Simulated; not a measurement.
# Ba2NF: single points about a listed cell

Aim: see how energy, forces, stress and gap of Ba2NF answer to moves of single atoms, random distortions, further strains and shifts, distortions that keep the symmetry, other functionals. Nothing is relaxed unless a step says so.

Method: DFT PBEsol, scalar-relativistic, plane waves, PAW.

## Step 1: The structure to begin with

Symmetry: P4/mmm, No. 123, tetragonal system. The conventional cell has a = 4.108 Å, b = 4.108 Å, c = 5.599 Å, α = 90.00°, β = 90.00°, γ = 90.00°. Ba (site symmetry 4/mmm) has 2 N at 2.80 Å and 4 F at 2.90 Å as nearest neighbours. Ba (site symmetry 4/mmm) has 2 F at 2.80 Å and 4 N at 2.90 Å as nearest neighbours. N (site symmetry 4/mmm) has 6 Ba at 2.80 to 2.90 Å as nearest neighbours. F (site symmetry 4/mmm) has 6 Ba at 2.80 to 2.90 Å as nearest neighbours.

As a file:

```
Ba N F
1.0
     4.10820    0.00000    0.00000
     0.00000    4.10820    0.00000
     0.00000    0.00000    5.59876
Ba N F
2 1 1
Cartesian
  0.0000 0.0000 0.0000
  2.0541 2.0541 2.7994
  0.0000 0.0000 2.7994
  2.0541 2.0541 0.0000
```

The structure comes from the Materials Project (structure only).

## Step 2: A random distortion, cell strained

The change: strain xx, yy, zz, yz, xz, xy = -3.2, -1.0, -5.4, +1.6, +1.3, -3.0 %; atoms moved by 0.15 Å root mean square, at most 0.22 Å.

input.yaml

```yaml
crystal:
  lattice:
    - [3.977801859, -0.12324588, 0.0527081547]
    - [-0.12324588, 4.0673194498, 0.0675387422]
    - [0.0718320523, 0.0920435651, 5.2977118361]
  atoms:
    - { symbol: Ba, position: [0.0057908629, 0.0254466924, 0.0145228664] }
    - { symbol: Ba, position: [0.5215057899, 0.5000486832, 0.5059745404] }
    - { symbol: "N", position: [0.0226839226, -0.0114794912, 0.4898923993] }
    - { symbol: F, position: [0.4500194246, 0.4859841157, -0.0103898062] }
basis:
  ecutwfc: 420
kpoints:
  mp_grid: { grid: [10, 10, 8] }
hamiltonian:
  xc: pbesol
scf:
  occupations: { method: gaussian, width: 0.1 }
output:
  forces: true
  stress: true
  eigenvalues: true
```

Launch:

```
> dft run input.yaml --threads 1 --pin off --max-ram 1331MiB --backend cpu --events-out ev --progress --plain --runs-dir out
```

Output, cut to the lines that bear on the results:

```text
Warning: RAYON_NUM_THREADS=1 ignored (pool sized by the plan → 1); use --threads N
[...]
Pseudopotentials: kind: paw
Pseudopotential: Ba, paw, valence charge 10, recommended cutoff 420 eV (normal), Ba.paw
Pseudopotential: N, paw, valence charge 5, recommended cutoff 420 eV (normal), N.paw
Pseudopotential: F, paw, valence charge 7, recommended cutoff 420 eV (normal), F.paw
Functional definition: PBEsol
[...]
Crystal: 4 atoms, lattice volume = 85.590 Å³
Basis set: ecut = 420 eV, 1681 PW (Γ), exchange–correlation on 54×60×72 points (8 copies of the dense FFT grid, shifted against one another)
Bands: 20, of which v1, the nominal top of the filled ones, is band 16 counted from 1 (15 counted from 0)
Symmetry: 1 space group operations
Space group: P1 (ITA 1), of the structure as read, at distance tolerance 4.4e-5 Å
k-points: 404 of 800 (time reversal used)
[...]
SCF iter   1: F=—  HF=-12907.810845 eV  |F-HF|=—  |Δ(HF+E_count)|=         —  Δρ=1.27e-2  dr2=1.49e-1  ethr=1.77e-3  ⟨swp⟩=6.7  Hψ=47862  notcnv=0
[...]
SCF iter   7: F=-12907.783022 eV  HF=-12907.783022 eV  |F-HF|=2.94e-8  |Δ(HF+E_count)|=   1.58e-7  Δρ=9.64e-6  dr2=9.56e-8  ethr=3.13e-10  ⟨swp⟩=5.1  Hψ=47864  notcnv=0
[...]
SCF converged after 7 iterations
Free energy (F): -12907.783022 eV
[...]
E sigma→0 (E₀):  -12907.781219 eV
Entropy (-TS):   -0.003605 eV (-0.901 meV/atom)
Fermi energy:    10.593316 eV
[...]
--- Forces (eV/Å), atoms counted from 1 ---
  atom   1  Ba    -0.55588501    -0.29145028    -0.19908711
  atom   2  Ba    -0.21537290     0.15005079    -0.10510859
  atom   3  N      0.23144352    -0.28624741    -0.12924999
  atom   4  F      0.53984115     0.42780219     0.43340248
[...]
--- Stress (GPa, compression-positive) ---
        2.594913       3.256617      -0.729797
        3.256617       1.570295      -0.921698
       -0.729797      -0.921698       5.069351
  P = ⅓ Tr σ = 3.0782 GPa (30.782 kbar)
--- Band table (eV; the first three rows and the last of 404) ---
  k-point 0: bands = ["-17.6891", "-16.5558", "-14.7981", "-3.4564", "-3.0292", "-2.7779", "-1.9213", "-1.4030", "-1.3637", "-1.0183", "3.4313", "3.7840", "4.1348", "10.0692", "10.2302", "10.5746", "10.6300", "10.9719", "12.7767", "13.2017"]
[...]
```

It took 2.1 min on 1 thread of an x86-64 CPU, shared host; peak memory 0.82 GiB.

## Step 3: Functional and cell changed: LDA

What differs from the listed cell: strain xx, yy, zz, yz, xz, xy = -3.4, -3.4, -3.4, +0.0, +0.0, +0.0 %.

input.yaml

```yaml
crystal:
  lattice:
    - [3.9691746474, 0.0, 0.0]
    - [0.0, 3.9691746474, 0.0]
    - [0.0, 0.0, 5.4092950631]
  atoms:
    - { symbol: Ba, position: [0.0, 0.0, 0.0] }
    - { symbol: Ba, position: [0.5, 0.5, 0.5] }
    - { symbol: "N", position: [0.0, 0.0, 0.5] }
    - { symbol: F, position: [0.5, 0.5, 0.0] }
basis:
  ecutwfc: 420
kpoints:
  mp_grid: { grid: [10, 10, 8] }
hamiltonian:
  xc: lda
scf:
  occupations: { method: gaussian, width: 0.1 }
output:
  forces: true
  stress: true
  eigenvalues: true
```

Launch:

```
> dft run input.yaml --threads 1 --pin off --max-ram 1331MiB --backend cpu --events-out ev --progress --plain --runs-dir out
```

Output, cut to the lines that bear on the results:

```text
Warning: RAYON_NUM_THREADS=1 ignored (pool sized by the plan → 1); use --threads N
[...]
Pseudopotentials: kind: paw
Pseudopotential: Ba, paw, valence charge 10, recommended cutoff 420 eV (normal), Ba.paw
Pseudopotential: N, paw, valence charge 5, recommended cutoff 420 eV (normal), N.paw
Pseudopotential: F, paw, valence charge 7, recommended cutoff 420 eV (normal), F.paw
Functional definition: SPW92
[...]
Crystal: 4 atoms, lattice volume = 85.220 Å³
Basis set: ecut = 420 eV, 1651 PW (Γ)
Bands: 20, of which v1, the nominal top of the filled ones, is band 16 counted from 1 (15 counted from 0)
Symmetry: 16 space group operations
Space group: P4/mmm (ITA 123), of the structure as read, at distance tolerance 4.4e-5 Å
k-points: 105 of 800
[...]
SCF iter   1: F=—  HF=-12730.842022 eV  |F-HF|=—  |Δ(HF+E_count)|=         —  Δρ=1.54e-2  dr2=2.42e-1  ethr=1.77e-3  ⟨swp⟩=7.0  Hψ=12318  notcnv=0
[...]
SCF converged after 7 iterations
Free energy (F): -12730.797922 eV
[...]
E sigma→0 (E₀):  -12730.795201 eV
Entropy (-TS):   -0.005442 eV (-1.361 meV/atom)
Fermi energy:    10.289169 eV
[...]
--- Forces (eV/Å), atoms counted from 1 ---
  atom   1  Ba     0.00000000     0.00000000     0.00000000
  atom   2  Ba     0.00000000    -0.00000000     0.00000000
  atom   3  N      0.00000000     0.00000000     0.00000000
  atom   4  F      0.00000000    -0.00000000     0.00000000
[...]
--- Stress (GPa, compression-positive) ---
       -0.541508       0.000000       0.000000
        0.000000      -0.541508       0.000000
        0.000000       0.000000      -0.623191
  P = ⅓ Tr σ = -0.5687 GPa (-5.687 kbar)
--- Band table (eV; the first three rows and the last of 105) ---
  k-point 0: bands = ["-17.9715", "-16.5936", "-14.7096", "-3.5398", "-3.1191", "-3.1191", "-1.9247", "-1.3682", "-1.3682", "-1.1356", "3.4491", "3.4491", "3.9195", "9.8179", "10.3015", "10.3015", "10.4201", "10.7488", "12.7892", "12.7892"]
[...]
```

Wall time 21 s (1 thread of an x86-64 CPU, shared host); peak memory 0.46 GiB.

## Step 4: A distortion that keeps the symmetry

What differs from the listed cell: strain xx, yy, zz, yz, xz, xy = +2.2, +2.2, +5.2, +0.0, +0.0, +0.0 %.

input.yaml, as its differences from that of step 3:

```diff
@@ -2,5 +2,5 @@
   lattice:
-    - [3.9691746474, 0.0, 0.0]
-    - [0.0, 3.9691746474, 0.0]
-    - [0.0, 0.0, 5.4092950631]
+    - [4.1987817218, 0.0, 0.0]
+    - [0.0, 4.1987817218, 0.0]
+    - [0.0, 0.0, 5.8901723018]
   atoms:
@@ -13,5 +13,5 @@
 kpoints:
-  mp_grid: { grid: [10, 10, 8] }
+  mp_grid: { grid: [10, 10, 6] }
 hamiltonian:
-  xc: lda
+  xc: pbesol
 scf:
```

Launch:

```
> dft run input.yaml --threads 1 --pin off --max-ram 1331MiB --backend cpu --events-out ev --progress --plain --runs-dir out
```

Output, cut to the lines that bear on the results:

```text
Warning: RAYON_NUM_THREADS=1 ignored (pool sized by the plan → 1); use --threads N
[...]
Pseudopotentials: kind: paw
Pseudopotential: Ba, paw, valence charge 10, recommended cutoff 420 eV (normal), Ba.paw
Pseudopotential: N, paw, valence charge 5, recommended cutoff 420 eV (normal), N.paw
Pseudopotential: F, paw, valence charge 7, recommended cutoff 420 eV (normal), F.paw
Functional definition: PBEsol
[...]
Crystal: 4 atoms, lattice volume = 103.842 Å³
Basis set: ecut = 420 eV, 1983 PW (Γ), exchange–correlation on 60×60×80 points (8 copies of the dense FFT grid, shifted against one another)
Bands: 20, of which v1, the nominal top of the filled ones, is band 16 counted from 1 (15 counted from 0)
Symmetry: 16 space group operations
Space group: P4/mmm (ITA 123), of the structure as read, at distance tolerance 4.7e-5 Å
k-points: 84 of 600
[...]
SCF converged after 7 iterations
Free energy (F): -12907.538372 eV
[...]
E sigma→0 (E₀):  -12907.537077 eV
Entropy (-TS):   -0.002589 eV (-0.647 meV/atom)
Fermi energy:    8.308812 eV
[...]
--- Forces (eV/Å), atoms counted from 1 ---
  atom   1  Ba    -0.00000000     0.00000000     0.00000000
  atom   2  Ba     0.00000000    -0.00000000    -0.00000000
  atom   3  N      0.00000000     0.00000000     0.00000000
  atom   4  F      0.00000000    -0.00000000    -0.00000000
[...]
--- Stress (GPa, compression-positive) ---
       -5.608609       0.000000      -0.000000
        0.000000      -5.608609       0.000000
       -0.000000       0.000000      -8.736712
  P = ⅓ Tr σ = -6.6513 GPa (-66.513 kbar)
--- Band table (eV; the first three rows and the last of 84) ---
  k-point 0: bands = ["-20.4542", "-18.9419", "-16.4263", "-5.6324", "-5.6324", "-5.5669", "-4.4003", "-3.8453", "-3.8453", "-2.9404", "1.9351", "1.9351", "2.1416", "8.1012", "8.1277", "8.1734", "8.3752", "8.3752", "10.6685", "10.6685"]
[...]
```

Run time: 21 s. Hardware: 1 thread of an x86-64 CPU, shared host; peak memory 0.47 GiB.

## Step 5: A distortion that keeps the symmetry

The change: strain xx, yy, zz, yz, xz, xy = -0.9, -0.9, +0.6, +0.0, +0.0, +0.0 %.

input.yaml, as its differences from that of step 4:

```diff
@@ -2,5 +2,5 @@
   lattice:
-    - [4.1987817218, 0.0, 0.0]
-    - [0.0, 4.1987817218, 0.0]
-    - [0.0, 0.0, 5.8901723018]
+    - [4.0724957768, 0.0, 0.0]
+    - [0.0, 4.0724957768, 0.0]
+    - [0.0, 0.0, 5.6340851567]
   atoms:
@@ -13,3 +13,3 @@
 kpoints:
-  mp_grid: { grid: [10, 10, 6] }
+  mp_grid: { grid: [10, 10, 8] }
 hamiltonian:
```

Launch:

```
> dft run input.yaml --threads 1 --pin off --max-ram 1331MiB --backend cpu --events-out ev --progress --plain --runs-dir out
```

Output, cut to the lines that bear on the results:

```text
Warning: RAYON_NUM_THREADS=1 ignored (pool sized by the plan → 1); use --threads N
[...]
Pseudopotentials: kind: paw
Pseudopotential: Ba, paw, valence charge 10, recommended cutoff 420 eV (normal), Ba.paw
Pseudopotential: N, paw, valence charge 5, recommended cutoff 420 eV (normal), N.paw
Pseudopotential: F, paw, valence charge 7, recommended cutoff 420 eV (normal), F.paw
Functional definition: PBEsol
[...]
Crystal: 4 atoms, lattice volume = 93.443 Å³
Basis set: ecut = 420 eV, 1835 PW (Γ), exchange–correlation on 60×60×80 points (8 copies of the dense FFT grid, shifted against one another)
Bands: 20, of which v1, the nominal top of the filled ones, is band 16 counted from 1 (15 counted from 0)
Symmetry: 16 space group operations
Space group: P4/mmm (ITA 123), of the structure as read, at distance tolerance 4.5e-5 Å
k-points: 105 of 800
[...]
SCF converged after 7 iterations
Free energy (F): -12907.885807 eV
[...]
E sigma→0 (E₀):  -12907.884019 eV
Entropy (-TS):   -0.003576 eV (-0.894 meV/atom)
Fermi energy:    9.428261 eV
[...]
--- Forces (eV/Å), atoms counted from 1 ---
  atom   1  Ba    -0.00000000     0.00000000     0.00000000
  atom   2  Ba     0.00000000    -0.00000000     0.00000000
  atom   3  N     -0.00000000     0.00000000     0.00000000
  atom   4  F      0.00000000     0.00000000     0.00000000
[...]
--- Stress (GPa, compression-positive) ---
       -2.430125       0.000000       0.000000
        0.000000      -2.430125       0.000000
        0.000000       0.000000      -4.608123
  P = ⅓ Tr σ = -3.1561 GPa (-31.561 kbar)
--- Band table (eV; the first three rows and the last of 105) ---
  k-point 0: bands = ["-19.0567", "-17.5929", "-15.6019", "-4.3755", "-4.2472", "-4.2472", "-3.0287", "-2.4614", "-2.4614", "-1.9731", "2.8056", "2.8056", "3.1215", "9.1483", "9.3867", "9.4860", "9.4860", "9.6036", "11.8791", "11.8791"]
[...]
```

Run time: 22 s. Hardware: 1 thread of an x86-64 CPU, shared host; peak memory 0.48 GiB.

(Continued in part 2 of 2.)
